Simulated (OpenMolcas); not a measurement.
**Rh⁴⁺ among point charges: CASSCF and CASPT2 levels and susceptibility**

How does a field of 6 point charges split the states of Rh⁴⁺, and what χT follows?

The numbers are computed with OpenMolcas 26.06 (state-averaged CASSCF and CASPT2, spin-orbit coupling by RASSI with atomic mean-field integrals), except any that are marked as measured or tabulated.

### 1 What is computed

| Quantity | Value |
| --- | --- |
| Species | Rh⁴⁺ (rhodium, Z = 45, 41 electrons) |
| Basis | ANO-RCC-VDZP [6s5p3d1f], 43 functions |
| Scalar Hamiltonian | DKH2, point nucleus |
| Inactive shells | 1s 2s 2p 3s 3p 3d 4s 4p |
| Active space | 5 electrons in 5 orbitals (4d) |
| Some configurations of this space | 4d⁵ |
| Orbitals | optimised for each spin and parity, averaged over all roots |

The outer shells:

4d5
```
4d [↑ ][↑ ][↑ ][↑ ][↑ ]
```

The ion sits among 6 point charges of -1.7 e arranged as an octahedron (Oh), 2.39 Å from the ion.

Each step is its own input file, run in one work folder so that later steps find the files of earlier ones. Labels, J, g values, rates, χT and fits are worked out afterwards by a script from the matrices that RASSI stores. The input lists half of the charges; inversion (Group=XYZ) makes the rest.

### 2 One- and two-electron integrals

Contents of a.inp:

```
&GATEWAY
Coord
1

Rh 0.0 0.0 0.0
Basis=ANO-RCC-VDZP
Group=XYZ
NoMove
AngMom=0.0 0.0 0.0
AMFI
XField
3 Angstrom 0
2.390000 0.000000 0.000000 -1.700000
0.000000 2.390000 0.000000 -1.700000
0.000000 0.000000 2.390000 -1.700000
&SEWARD
```

Command:

```sh
$ OMP_NUM_THREADS=1 MOLCAS_MEM=1689 MOLCAS_PROJECT=a pymolcas a.inp > a.log
```

Standard output:

```text
Basis set label: RH.ANO-RCC...6S5P3D1F.

      Electronic valence basis set:
      ------------------
      Associated Effective Charge  45.000000 au
      Associated Actual Charge     45.000000 au
      Nuclear Model: Point charge

      Shell  nPrim  nBasis  Cartesian Spherical Contaminant
         s      21       6        X
         p      18       5        X
         d      13       3                 X
         f       6       1                 X
                  Relativistic Douglas-Kroll-Hess integrals:
                    - DKH order of Hamiltonian: 2
                    - DKH order of Properties : 0
                  Atomic mean-field integrals
```

### 3 Reference wave functions, sextets of even parity, 1 root

Contents of a.inp:

```
&RASSCF
FileOrb=start.orb
Symmetry=1
Spin=6
nActEl=5 0 0
Inactive=9 9
Ras2=5 0
CIRoot=1 1 1
SDav=1
CIMx=300
Iter=120 100
PrWF=0.3
OrbListing=Nothing
MaxOrb=0
>>> COPY $Project.JobIph JOB001
```

start.orb holds the contracted functions of the basis, ordered by shell, or the orbitals of the step before.

Standard output:

```text
Wave function specifications:
      -----------------------------

      Number of closed shell electrons          36
      Number of electrons in active shells       5
      Max number of holes in RAS1 space          0
      Max nr of electrons in RAS3 space          0
      Number of inactive orbitals               18
      Number of active orbitals                  5
      Number of secondary orbitals              20
      Spin quantum number                      2.5
      State symmetry                             1
Orbital specifications:
      -----------------------

      Symmetry species                           1   2
                                                ag  au
      Frozen orbitals                            0   0
      Inactive orbitals                          9   9
      Active orbitals                            5   0
      RAS1 orbitals                              0   0
      RAS2 orbitals                              5   0
      RAS3 orbitals                              0   0
      Secondary orbitals                         7  13
      Deleted orbitals                           0   0
      Number of basis functions                 21  22
      Number of CSFs                             1
      Number of root(s) required                 1
      Iter CI   SX   CI       RASSCF       Energy    max ROT     max BLB   max BLB  Level Ln srch  Step   QN
          iter iter root      energy       change     param      element    value   shift minimum  type update
 Nr of preliminary CI iterations:   1
      Total energies have been shifted. Add                -4000.00 au
        1   1    6    1  -785.46308606    0.00E+00   2.17E-01*  12  19 1  4.68E-01*  0.00   0.00    SX    NO
        2   1    5    1  -785.98278698   -5.20E-01* -1.86E-02    8  14 2  1.67E-01*  0.00   0.00    SX    NO
        3   1    5    1  -785.99530870   -1.25E-02*  1.05E-02    6  15 2  1.54E-02*  0.00   0.00    SX    NO
        4   1    4    1  -785.99593093   -6.22E-04*  3.26E-03    8  14 2  9.71E-03*  0.00   0.00    SX    NO
        5   1    4    1  -785.99600903   -7.81E-05*  9.75E-04    9  15 2 -3.10E-03*  0.00   0.73    QN   YES
        6   1    3    1  -785.99602226   -1.32E-05*  1.60E-05    8  14 2  2.98E-05   0.00   1.01    QN   YES
        7   1    3    1  -785.99602227   -3.23E-09   1.26E-06    7  13 2  5.63E-06   0.00   1.10    QN   YES
      Convergence after  7 iterations
        8   1    3    1  -785.99602227   -3.73E-11   1.26E-06    9  12 2 -9.92E-08   0.00   1.10    QN   YES
      Natural orbitals and occupation numbers for root  1
      sym 1:   1.000000   1.000000   1.000000   1.000000   1.000000
::    RASSCF root number  1 Total energy:  -4785.99602227
```

### 4 CASSCF: quartets of even parity, 24 roots

Contents of a.inp:

```
&RASSCF
FileOrb=start.orb
Symmetry=1
Spin=4
nActEl=5 0 0
Inactive=9 9
Ras2=5 0
CIRoot=24 24 1
SDav=24
CIMx=300
Iter=120 100
PrWF=0.3
OrbListing=Nothing
MaxOrb=0
>>> COPY $Project.JobIph JOB002
```

Standard output, cut to the lines that bear on the results:

```text
[...]
      Number of active orbitals                  5
[...]
      Spin quantum number                      1.5
[...]
      Active orbitals                            5   0
[...]
      Number of CSFs                            24
      Number of root(s) required                24
[...]
      Convergence after  7 iterations
[...]
      Natural orbitals and occupation numbers for root  1
      sym 1:   1.540067   0.454393   0.894216   1.101584   1.009740
      Natural orbitals and occupation numbers for root  2
      sym 1:   1.066754   1.011938   0.423761   1.571698   0.925849
      Natural orbitals and occupation numbers for root  3
      sym 1:   1.049523   1.585916   0.409919   1.013941   0.940701
::    RASSCF root number  1 Total energy:  -4785.86170678
::    RASSCF root number  2 Total energy:  -4785.86170678
::    RASSCF root number  3 Total energy:  -4785.86170678
[...]
::    RASSCF root number 21 Total energy:  -4785.76456025
::    RASSCF root number 22 Total energy:  -4785.76397579
::    RASSCF root number 23 Total energy:  -4785.76397579
::    RASSCF root number 24 Total energy:  -4785.76397579
```

### 5 CASSCF: doublets of even parity, 75 roots

Contents of a.inp:

```
&RASSCF
FileOrb=start.orb
Symmetry=1
Spin=2
nActEl=5 0 0
Inactive=9 9
Ras2=5 0
CIRoot=75 75 1
SDav=75
CIMx=300
Iter=120 100
PrWF=0.3
OrbListing=Nothing
MaxOrb=0
>>> COPY $Project.JobIph JOB003
```

Command:

```sh
$ OMP_NUM_THREADS=1 MOLCAS_MEM=1689 MOLCAS_PROJECT=a pymolcas a.inp > a.log
```

Standard output, cut to the lines that bear on the results:

```text
[...]
      Number of active orbitals                  5
[...]
      Spin quantum number                      0.5
[...]
      Active orbitals                            5   0
[...]
      Number of CSFs                            75
      Number of root(s) required                75
[...]
      Convergence after  7 iterations
[...]
      Natural orbitals and occupation numbers for root  1
      sym 1:   1.486608   0.503862   0.512365   1.491117   1.006048
      Natural orbitals and occupation numbers for root  2
      sym 1:   0.499969   1.473240   0.521694   1.488254   1.016842
      Natural orbitals and occupation numbers for root  3
      sym 1:   1.027587   0.496163   0.531140   1.462795   1.482314
::    RASSCF root number  1 Total energy:  -4785.80293958
::    RASSCF root number  2 Total energy:  -4785.80293958
::    RASSCF root number  3 Total energy:  -4785.80293958
[...]
::    RASSCF root number 27 Total energy:  -4785.75371888
::    RASSCF root number 28 Total energy:  -4785.75371888
::    RASSCF root number 29 Total energy:  -4785.75278546
::    RASSCF root number 30 Total energy:  -4785.75278546
```

### 6 State interaction with spin-orbit coupling

Contents of a.inp:

```
&RASSI
NrOfJobIphs=3 1 24 75
1
1 2 3 4 5 6 7 8 9 10 11 12 13 14 15 16 17 18 19 20 21 22 23 24
1 2 3 4 5 6 7 8 9 10 11 12 13 14 15 16 17 18 19 20 21 22 23 24 25 26 27
28 29 30 31 32 33 34 35 36 37 38 39 40 41 42 43 44 45 46 47 48 49 50 51
52 53 54 55 56 57 58 59 60 61 62 63 64 65 66 67 68 69 70 71 72 73 74 75
IphNames
JOB001
JOB002
JOB003
EJob
SpinOrbit
DIPRint=1.0
SOCoupling=1000.0
Subsets=2
Property=9
'ANGMOM' 1 'ANGMOM' 2 'ANGMOM' 3 'MLTPL  1' 1 'MLTPL  1' 2 'MLTPL  1' 3
'AMFI' 1 'AMFI' 2 'AMFI' 3
SOProperty=3
'ANGMOM' 1 'ANGMOM' 2 'ANGMOM' 3
```

Standard output, cut to the lines that bear on the results:

```text
SPIN-FREE ENERGIES:
  (Shifted by EMIN (a.u.) =      -4785.9960222673)
 SF State       Relative EMIN(au)   Rel lowest level(eV)    D:o, cm**(-1)      L_eff
     1             0.0000000000        0.0000000000              0.0000         0.0
     2             0.1343154837        3.6549105054          29478.8413         3.7
     3             0.1343154837        3.6549105054          29478.8413         3.7
     4             0.1343154837        3.6549105054          29478.8413         3.7
     5             0.1375718697        3.7435212842          30193.5354         4.0
     6             0.1375718697        3.7435212842          30193.5354         4.0
     7             0.1375718697        3.7435212842          30193.5354         4.0
     8             0.1384218125        3.7666494058          30380.0763         4.0
     9             0.1384218125        3.7666494058          30380.0763         4.0
    10             0.1386198915        3.7720394081          30423.5496         4.0
[...]
Eigenvalues of complex Hamiltonian:
   -----------------------------------
  (Shifted by EMIN (a.u.) =      -4785.9960222673)
 SO State       Relative EMIN(au)   Rel lowest level(eV)    D:o, cm**(-1)     J-value
     1            -0.0017216598        0.0000000000              0.0000         2.0
     2            -0.0017216598        0.0000000000              0.0000         2.0
     3            -0.0017211072        0.0000150356              0.1213         2.2
     4            -0.0017211072        0.0000150356              0.1213         1.8
     5            -0.0017211072        0.0000150356              0.1213         2.1
     6            -0.0017211072        0.0000150356              0.1213         1.7
     7             0.1301885414        3.5894594343          28950.9428         2.8
     8             0.1301885414        3.5894594343          28950.9428         2.8
     9             0.1318710496        3.6352428141          29320.2106         3.0
    10             0.1318710496        3.6352428141          29320.2106         3.1
    11             0.1318710496        3.6352428141          29320.2106         2.7
[...]
```

These steps: 22 s of run time, 1 thread, shared host.

States without spin-orbit coupling:

```
state  degeneracy  E (cm-1)  free-ion L (%)
  6A1           1         0         S (100)
  4T1           3     29479          G (87)
  4T2           3     30194          G (99)
   4E           2     30380         G (100)
  4A1           1     30424         G (100)
  4T1           3     36336          P (87)
  4T2           3     37058          D (98)
   4E           2     37432         D (100)
  2T2           3     42377          I (87)
  2A2           1     42832          I (92)
  2T1           3     42992          I (94)
  2T2           3     43160          I (96)
   2E           2     43337          I (99)
  2A1           1     43584         I (100)
  2T2           3     47757          D (61)
   2E           2     48973          D (89)
  4T1           3     50349         F (100)
  2T1           3     50353          F (88)
  4A2           1     50800         F (100)
  4T2           3     50928          F (97)
  2A2           1     51052          F (92)
  2T2           3     51354          F (48)
  2T1           3     53179          H (83)
   2E           2     53384          H (51)
```

With spin-orbit coupling:

```csv
E (cm-1),Degeneracy,Label,2S+1,g
0.0,2,Γ7,6,3.33 3.33 3.33
0.1,4,Γ8,6,
28951,2,Γ7,4,2.20 2.20 2.20
29320,4,Γ8,4,
29348,4,Γ8,4,
29661,2,Γ6,4,2.16 2.16 2.16
29744,2,Γ7,4,1.95 1.95 1.95
30067,4,Γ8,4,
30284,2,Γ6,4,4.54 4.54 4.54
30287,4,Γ8,4,
30331,2,Γ7,4,2.46 2.46 2.46
30351,4,Γ8,4,
30494,2,Γ6,4,0.32 0.32 0.32
30531,4,Γ8,4,
34135,4,Γ8,4,
34477,2,Γ7,4,2.43 2.43 2.43
34849,4,Γ8,4,
35786,2,Γ6,4,1.82 1.82 1.82
36747,2,Γ6,4,2.99 2.99 2.99
37026,4,Γ8,4,
37389,2,Γ7,4,4.11 4.11 4.11
38396,2,Γ6,4,0.55 0.55 0.55
38702,4,Γ8,4,
39078,2,Γ7,4,2.28 2.28 2.28
```

The table of states holds 24 of 43 computed; the rest, higher up, is left out. Principal g values are given for doublets only; a zero marks a field direction without first-order Zeeman splitting.

Powder χT (cm³ K/mol): 4.37 at 2 K, 4.37 at 5 K, 4.37 at 10 K, 4.37 at 20 K, 4.37 at 50 K, 4.37 at 100 K, 4.37 at 150 K, 4.37 at 200 K, 4.37 at 250 K, 4.37 at 300 K.

A ligand-field fit to the states below 45000 cm-1 gives 10Dq = 2523 cm-1, B = 1002 cm-1 and C = 4060 cm-1 (C/B = 4.05), with a deviation of 42 cm-1.

Orbitals of the lowest block (energies include the constant potential of the surroundings):

```
shell     space  energy (hartree)  mean occupation  ⟨r²⟩ (bohr²)
   1s  inactive         -857.1340            2.000       0.00140
   2s  inactive         -127.0373            2.000        0.0236
   2p  inactive         -113.6446            6.000        0.0187
   3s  inactive          -23.7563            2.000         0.173
   3p  inactive          -19.2259            6.000         0.175
   3d  inactive          -11.9597           10.000         0.163
   4s  inactive           -3.3693            2.000          1.08
   4p  inactive           -1.9586            6.000          1.28
   4d      RAS2                              5.000          1.98
```

(Part 1 of 2 ends here.)

Of two timed runs behind this, the shorter took 5.8 s of wall time and the longer 22 s, on one thread (processor not recorded).
